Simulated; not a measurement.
**HfZrW4: single points about a listed cell**

Aim: see how energy, forces, stress and gap of HfZrW4 answer to moves of single atoms, distortions that keep the symmetry, other functionals. Nothing is relaxed unless a step says so.

Computed with an electronic-structure code (DFT PBEsol, scalar-relativistic, plane waves, PAW, unless a step's input says otherwise).

**1. The structure to begin with**

It takes space group F-43m (No. 216, cubic). The conventional cell has a = 7.613 Å, b = 7.613 Å, c = 7.613 Å, α = 90.00°, β = 90.00°, γ = 90.00°. Zr (site symmetry -43m) has 12 W at 3.16 Å and 4 Hf at 3.30 Å as nearest neighbours. Hf (site symmetry -43m) has 12 W at 3.16 Å and 4 Zr at 3.30 Å as nearest neighbours. W (site symmetry 3m) has 6 W at 2.69 Å as nearest neighbours.

As a file:

```
CELL_PARAMETERS angstrom
0.00000 3.80652 3.80652
3.80652 0.00000 3.80652
3.80652 3.80652 0.00000
ATOMIC_POSITIONS crystal
Zr 0.00000 0.00000 0.00000
Hf 0.75000 0.75000 0.75000
W 0.37503 0.37503 0.37503
W 0.87491 0.37503 0.37503
W 0.37503 0.37503 0.87491
W 0.37503 0.87491 0.37503
```

The structure comes from the Materials Project (structure only).

**2. One atom moved**

Against the listed cell: atom 4 (W) moved by 0.05 Å.

input.yaml reads:

```yaml
crystal:
  lattice:
    - [0.0, 3.80651887, 3.80651887]
    - [3.80651887, 0.0, 3.80651887]
    - [3.80651887, 3.80651887, 0.0]
  atoms:
    - { symbol: Zr, position: [0.0, 0.0, 0.0] }
    - { symbol: Hf, position: [0.75, 0.75, 0.75] }
    - { symbol: W, position: [0.3750300975, 0.3750300975, 0.3750300975] }
    - { symbol: W, position: [0.8672005641, 0.3834196527, 0.372483151] }
    - { symbol: W, position: [0.3750300975, 0.3750300975, 0.8749097075] }
    - { symbol: W, position: [0.3750300975, 0.8749097075, 0.3750300975] }
basis:
  ecutwfc: 420
kpoints:
  mp_grid: { grid: [8, 8, 8] }
hamiltonian:
  xc: pbesol
scf:
  occupations: { method: gaussian, width: 0.1 }
output:
  forces: true
  stress: true
  eigenvalues: true
  populations: true
```

The log of the run:

```text
Warning: RAYON_NUM_THREADS=1 ignored (pool sized by the plan → 1); use --threads N
Engine: dft, aarch64-unknown-linux-gnu
Pseudopotentials: kind: paw
Pseudopotential: Zr, paw, valence charge 12, recommended cutoff 420 eV (normal), Zr.paw
Pseudopotential: Hf, paw, valence charge 26, recommended cutoff 420 eV (normal), Hf.paw
Pseudopotential: W, paw, valence charge 14, recommended cutoff 420 eV (normal), W.paw
Functional definition: PBEsol
  exchange = pbesol_x
  correlation = pbesol_c
Crystal: 6 atoms, lattice volume = 110.310 Å³
Basis set: ecut = 420 eV, 2109 PW (Γ), exchange–correlation on 72×72×72 points (8 copies of the dense FFT grid, shifted against one another)
Bands: 57, of which v1, the nominal top of the filled ones, is band 47 counted from 1 (46 counted from 0)
Symmetry: 1 space group operations
Space group: P1 (ITA 1), of the structure as read, at distance tolerance 4.8e-5 Å
k-points: 260 of 512 (time reversal used)
Non-local potential: Zr, projectors of the file, l = 0: 3, l = 1: 2, l = 2: 2, l = 3: 2
Non-local potential: Hf, projectors of the file, l = 0: 3, l = 1: 2, l = 2: 2, l = 3: 3
Non-local potential: W, projectors of the file, l = 0: 3, l = 1: 2, l = 2: 2, l = 3: 1
PAW form: soft (Blöchl's): semilocal exchange-correlation on the pseudo side does not see the compensation charge
PAW frozen core: Zr, regenerated for the run's functional, and the local potential with it (the file was generated under x = pbe(κ = 0.804, μ = 0.2195149727645171), c = pbe(β = 0.06672455060314922))
PAW frozen core: Hf, regenerated for the run's functional, and the local potential with it (the file was generated under x = pbe(κ = 0.804, μ = 0.2195149727645171), c = pbe(β = 0.06672455060314922))
PAW frozen core: W, regenerated for the run's functional, and the local potential with it (the file was generated under x = pbe(κ = 0.804, μ = 0.2195149727645171), c = pbe(β = 0.06672455060314922))
PAW one-centre angular grid: Zr, 590 points (default); XC on 64 Gauss nodes
PAW one-centre angular grid: Hf, 590 points (default); XC on 64 Gauss nodes
PAW one-centre angular grid: W, 590 points (default); XC on 64 Gauss nodes
Initial density: superposition of atomic densities (neutral atoms: chi_scale 0, normalization atom), corrected by the library's trained network
Initial wavefunctions: pseudopotential atomic-orbital guess
Functional: x = pbesol(κ = 0.804, μ = 0.12345679012345678), c = pbesol(β = 0.046)
SCF iter   1: F=—  HF=-60753.755403 eV  |F-HF|=—  |Δ(HF+E_count)|=         —  Δρ=3.44e-3  dr2=2.52e-2  ethr=1.77e-3  ⟨swp⟩=4.0  Hψ=55101  notcnv=0
preconditioner: auto → Kerker (q_TF=auto, 2.657 Å⁻¹)  [metal: Δε(μ)=0.014 eV  Ē_g=7.374 eV  σ=0.100 eV  W_gap=0.08  n_scr=26 (ndim 8)  ℏωp=24.0 eV  f_vac=0.000  D(μ)=2.75/eV (n_scr^D=14)]
the mixing steps aren't corrected for partly filled atomic shells, since the memory limit or a GPU had no room for it. The iterations and, of several solutions, the one reached can differ
SCF iter   2: F=—  HF=-60753.751517 eV  |F-HF|=—  |Δ(HF+E_count)|=   3.89e-3  Δρ=1.59e-3  dr2=2.82e-3  ethr=2.68e-5  ⟨swp⟩=1.1  Hψ=17184  notcnv=0
SCF iter   3: F=—  HF=-60753.751162 eV  |F-HF|=—  |Δ(HF+E_count)|=   3.55e-4  Δρ=5.09e-4  dr2=1.67e-4  ethr=3.00e-6  ⟨swp⟩=2.0  Hψ=17489  notcnv=0
SCF iter   4: F=—  HF=-60753.751170 eV  |F-HF|=—  |Δ(HF+E_count)|=   8.21e-6  Δρ=1.58e-4  dr2=2.45e-5  ethr=1.78e-7  ⟨swp⟩=2.0  Hψ=24981  notcnv=0
SCF iter   5: F=—  HF=-60753.751133 eV  |F-HF|=—  |Δ(HF+E_count)|=   3.76e-5  Δρ=6.53e-5  dr2=5.24e-6  ethr=2.61e-8  ⟨swp⟩=2.0  Hψ=24971  notcnv=0
SCF iter   6: F=—  HF=-60753.751132 eV  |F-HF|=—  |Δ(HF+E_count)|=   1.02e-6  Δρ=1.77e-5  dr2=3.31e-7  ethr=5.58e-9  ⟨swp⟩=2.0  Hψ=17800  notcnv=0
```

Run time: 3.3 min. Hardware: 1 thread of an Arm CPU, shared host.

The run hit its time limit, so its numbers aren't used.

**3. A distortion that keeps the symmetry**

Against the listed cell: strain xx, yy, zz, yz, xz, xy = -2.9, -2.9, -2.9, +0.0, +0.0, +0.0 %; atoms moved by 0.06 Å root mean square, at most 0.07 Å.

input.yaml reads:

```yaml
crystal:
  lattice:
    - [0.0, 3.6951781931, 3.6951781931]
    - [3.6951781931, 0.0, 3.6951781931]
    - [3.6951781931, 3.6951781931, 0.0]
  atoms:
    - { symbol: Zr, position: [0.0, 0.0, 0.0] }
    - { symbol: Hf, position: [0.75, 0.75, 0.75] }
    - { symbol: W, position: [0.3694572357, 0.3694572357, 0.3694572357] }
    - { symbol: W, position: [0.8916282928, 0.3694572357, 0.3694572357] }
    - { symbol: W, position: [0.3694572357, 0.3694572357, 0.8916282928] }
    - { symbol: W, position: [0.3694572357, 0.8916282928, 0.3694572357] }
basis:
  ecutwfc: 420
kpoints:
  mp_grid: { grid: [8, 8, 8] }
hamiltonian:
  xc: pbesol
scf:
  occupations: { method: gaussian, width: 0.1 }
output:
  forces: true
  stress: true
  eigenvalues: true
  populations: true
```

The log of the run, cut to the lines that bear on the results:

```text
Warning: RAYON_NUM_THREADS=1 ignored (pool sized by the plan → 1); use --threads N
[...]
[... 5 set-up lines as earlier in the session ...]
[...]
Crystal: 6 atoms, lattice volume = 100.910 Å³
Basis set: ecut = 420 eV, 1989 PW (Γ), exchange–correlation on 72×72×72 points (8 copies of the dense FFT grid, shifted against one another)
Bands: 57, of which v1, the nominal top of the filled ones, is band 47 counted from 1 (46 counted from 0)
Symmetry: 24 space group operations
Space group: F-43m (ITA 216), of the structure as read, at distance tolerance 4.7e-5 Å
k-points: 29 of 512 (time reversal used)
[...]
Free energy (F): -60752.774667 eV
[...]
E sigma→0 (E₀):  -60752.768667 eV
Entropy (-TS):   -0.011998 eV (-2.000 meV/atom)
Fermi energy:    21.325199 eV
[...]
--- Forces (eV/Å), atoms counted from 1 ---
  atom   1  Zr     0.00000000    -0.00000000     0.00000000
  atom   2  Hf     0.00000000    -0.00000000     0.00000000
  atom   3  W      2.70134143     2.70134143     2.70134143
  atom   4  W      2.70134143    -2.70134143    -2.70134143
  atom   5  W     -2.70134143    -2.70134143     2.70134143
  atom   6  W     -2.70134143     2.70134143    -2.70134143
[...]
--- Stress (GPa, compression-positive) ---
       20.944844      -0.000000       0.000000
       -0.000000      20.944844      -0.000000
        0.000000      -0.000000      20.944844
  P = ⅓ Tr σ = 20.9448 GPa (209.448 kbar)
--- Band table (eV; the first three rows and the last of 29) ---
[...]
--- Löwdin populations: 6 sites ---
  site symbol       q [e]
     0     Zr     11.8795
     1     Hf     25.8630
     2      W     13.9243
     3      W     13.9243
     4      W     13.9243
     5      W     13.9243
  spilling = 0.005962 (of n_electrons = 94.000000)
```

It took 26 s on 1 thread of an Arm CPU, shared host; peak memory 0.42 GiB.

By site:

```csv
atom,Löwdin electrons
Zr1,11.88
Hf2,25.86
W3,13.92
W4,13.92
W5,13.92
W6,13.92
```

The Löwdin counts miss 0.56 of the 94 electrons, which the atomic orbitals do not span, so they are no charges.

**4. Another functional, on a distorted cell: LDA**

The change: strain xx, yy, zz, yz, xz, xy = -1.4, -1.4, -1.4, +0.0, +0.0, +0.0 %; atoms moved by 0.06 Å root mean square, at most 0.07 Å.

input.yaml: that of step 3 with these lines changed.

```diff
@@ -2,5 +2,5 @@
   lattice:
-    - [0.0, 3.6951781931, 3.6951781931]
-    - [3.6951781931, 0.0, 3.6951781931]
-    - [3.6951781931, 3.6951781931, 0.0]
+    - [0.0, 3.7532276058, 3.7532276058]
+    - [3.7532276058, 0.0, 3.7532276058]
+    - [3.7532276058, 3.7532276058, 0.0]
   atoms:
@@ -17,3 +17,3 @@
 hamiltonian:
-  xc: pbesol
+  xc: lda
 scf:
```

The log of the run, cut to the lines that bear on the results:

```text
Warning: RAYON_NUM_THREADS=1 ignored (pool sized by the plan → 1); use --threads N
[...]
[... 4 set-up lines as earlier in the session ...]
Functional definition: SPW92
[...]
Crystal: 6 atoms, lattice volume = 105.741 Å³
Basis set: ecut = 420 eV, 2085 PW (Γ)
Bands: 57, of which v1, the nominal top of the filled ones, is band 47 counted from 1 (46 counted from 0)
[... 2 set-up lines as earlier in the session ...]
k-points: 29 of 512 (time reversal used)
[...]
SCF iter   1: F=—  HF=-60074.044531 eV  |F-HF|=—  |Δ(HF+E_count)|=         —  Δρ=6.78e-3  dr2=7.94e-2  ethr=1.77e-3  ⟨swp⟩=4.2  Hψ=6170  notcnv=0
[...]
Free energy (F): -60074.030604 eV
[...]
E sigma→0 (E₀):  -60074.023396 eV
Entropy (-TS):   -0.014417 eV (-2.403 meV/atom)
Fermi energy:    20.035020 eV
[...]
--- Forces (eV/Å), atoms counted from 1 ---
  atom   1  Zr     0.00000000     0.00000000    -0.00000000
  atom   2  Hf     0.00000000    -0.00000000     0.00000000
  atom   3  W      2.20855598     2.20855598     2.20855598
  atom   4  W      2.20855598    -2.20855598    -2.20855598
  atom   5  W     -2.20855598    -2.20855598     2.20855598
  atom   6  W     -2.20855598     2.20855598    -2.20855598
[...]
--- Stress (GPa, compression-positive) ---
        2.850516       0.000000       0.000000
       -0.000000       2.850516      -0.000000
        0.000000      -0.000000       2.850516
  P = ⅓ Tr σ = 2.8505 GPa (28.505 kbar)
--- Band table (eV; the first three rows and the last of 29) ---
[...]
--- Löwdin populations: 6 sites ---
  site symbol       q [e]
     0     Zr     11.8489
     1     Hf     25.8579
     2      W     13.9290
     3      W     13.9290
     4      W     13.9290
     5      W     13.9290
  spilling = 0.006141 (of n_electrons = 94.000000)
```

Run time: 25 s. Hardware: 1 thread of an Arm CPU, shared host; peak memory 0.42 GiB.

Site by site:

```csv
atom,Löwdin electrons
Zr1,11.85
Hf2,25.86
W3,13.93
W4,13.93
W5,13.93
W6,13.93
```

The Löwdin counts miss 0.58 of the 94 electrons, which the atomic orbitals do not span, so they are no charges.

**5. Strain and moves within the space group**

What differs from the listed cell: strain xx, yy, zz, yz, xz, xy = -0.4, -0.4, -0.4, +0.0, +0.0, +0.0 %; atoms moved by 0.10 Å root mean square, at most 0.12 Å.

input.yaml reads:

```yaml
crystal:
  lattice:
    - [0.0, 3.7907979471, 3.7907979471]
    - [3.7907979471, 0.0, 3.7907979471]
    - [3.7907979471, 3.7907979471, 0.0]
  atoms:
    - { symbol: Zr, position: [0.0, 0.0, 0.0] }
    - { symbol: Hf, position: [0.75, 0.75, 0.75] }
    - { symbol: W, position: [0.3843182004, 0.3843182004, 0.3843182004] }
    - { symbol: W, position: [0.8470453987, 0.3843182004, 0.3843182004] }
    - { symbol: W, position: [0.3843182004, 0.3843182004, 0.8470453987] }
    - { symbol: W, position: [0.3843182004, 0.8470453987, 0.3843182004] }
basis:
  ecutwfc: 420
kpoints:
  mp_grid: { grid: [8, 8, 8] }
hamiltonian:
  xc: pbesol
scf:
  occupations: { method: gaussian, width: 0.1 }
output:
  forces: true
  stress: true
  eigenvalues: true
  populations: true
```

The log of the run, cut to the lines that bear on the results:

```text
Warning: RAYON_NUM_THREADS=1 ignored (pool sized by the plan → 1); use --threads N
[...]
[... 5 set-up lines as earlier in the session ...]
[...]
Crystal: 6 atoms, lattice volume = 108.949 Å³
Basis set: ecut = 420 eV, 2109 PW (Γ), exchange–correlation on 72×72×72 points (8 copies of the dense FFT grid, shifted against one another)
Bands: 57, of which v1, the nominal top of the filled ones, is band 47 counted from 1 (46 counted from 0)
[... 1 set-up line as earlier in the session ...]
Space group: F-43m (ITA 216), of the structure as read, at distance tolerance 4.8e-5 Å
k-points: 29 of 512 (time reversal used)
[...]
Free energy (F): -60752.327795 eV
[...]
E sigma→0 (E₀):  -60752.320267 eV
Entropy (-TS):   -0.015054 eV (-2.509 meV/atom)
Fermi energy:    19.524622 eV
[...]
--- Forces (eV/Å), atoms counted from 1 ---
  atom   1  Zr     0.00000000     0.00000000     0.00000000
  atom   2  Hf    -0.00000000     0.00000000    -0.00000000
  atom   3  W     -3.59784346    -3.59784346    -3.59784346
  atom   4  W     -3.59784346     3.59784346     3.59784346
  atom   5  W      3.59784346     3.59784346    -3.59784346
  atom   6  W      3.59784346    -3.59784346     3.59784346
[...]
--- Stress (GPa, compression-positive) ---
        5.856088       0.000000       0.000000
       -0.000000       5.856088      -0.000000
        0.000000      -0.000000       5.856088
  P = ⅓ Tr σ = 5.8561 GPa (58.561 kbar)
--- Band table (eV; the first three rows and the last of 29) ---
[...]
--- Löwdin populations: 6 sites ---
  site symbol       q [e]
     0     Zr     11.7968
     1     Hf     25.8710
     2      W     13.9200
     3      W     13.9200
     4      W     13.9200
     5      W     13.9200
  spilling = 0.006939 (of n_electrons = 94.000000)
```

Run time: 25 s. Hardware: 1 thread of an Arm CPU, shared host; peak memory 0.44 GiB.

By site:

```csv
atom,Löwdin electrons
Zr1,11.80
Hf2,25.87
W3,13.92
W4,13.92
W5,13.92
W6,13.92
```

The Löwdin counts miss 0.65 of the 94 electrons, which the atomic orbitals do not span, so they are no charges.

**6. All points side by side**

```
step                                          case  energy (meV/atom)  pressure (GPa)  largest force (eV/Å)  gap on the mesh (eV)
                          listed cell, run earlier                  0            -4.6                  0.01                  0.00
   2                                one atom moved            timeout                                                            
   3          a distortion that keeps the symmetry             +166.0            20.9                  4.68                  0.00
   4  another functional, on a distorted cell: LDA                n/a             2.9                  3.83                  0.00
   5       strain and moves within the space group             +240.7             5.9                  6.23                  0.00
```

Energies are counted from the listed cell, with the smearing taken to zero. Other atoms or functionals have another zero of energy (n/a). A gap of 0.00 means a metal on the mesh.

At the listed geometry the pressure is -4.6 GPa and the largest force 0.01 eV/Å: not this functional's equilibrium. No comparable point lies below the listed cell. The costliest is step 5, at 241 meV/atom. The distorted cells of the listed formula and level are metallic on the mesh. Spin-orbit coupling is left out, which matters for the bands of Hf, W.
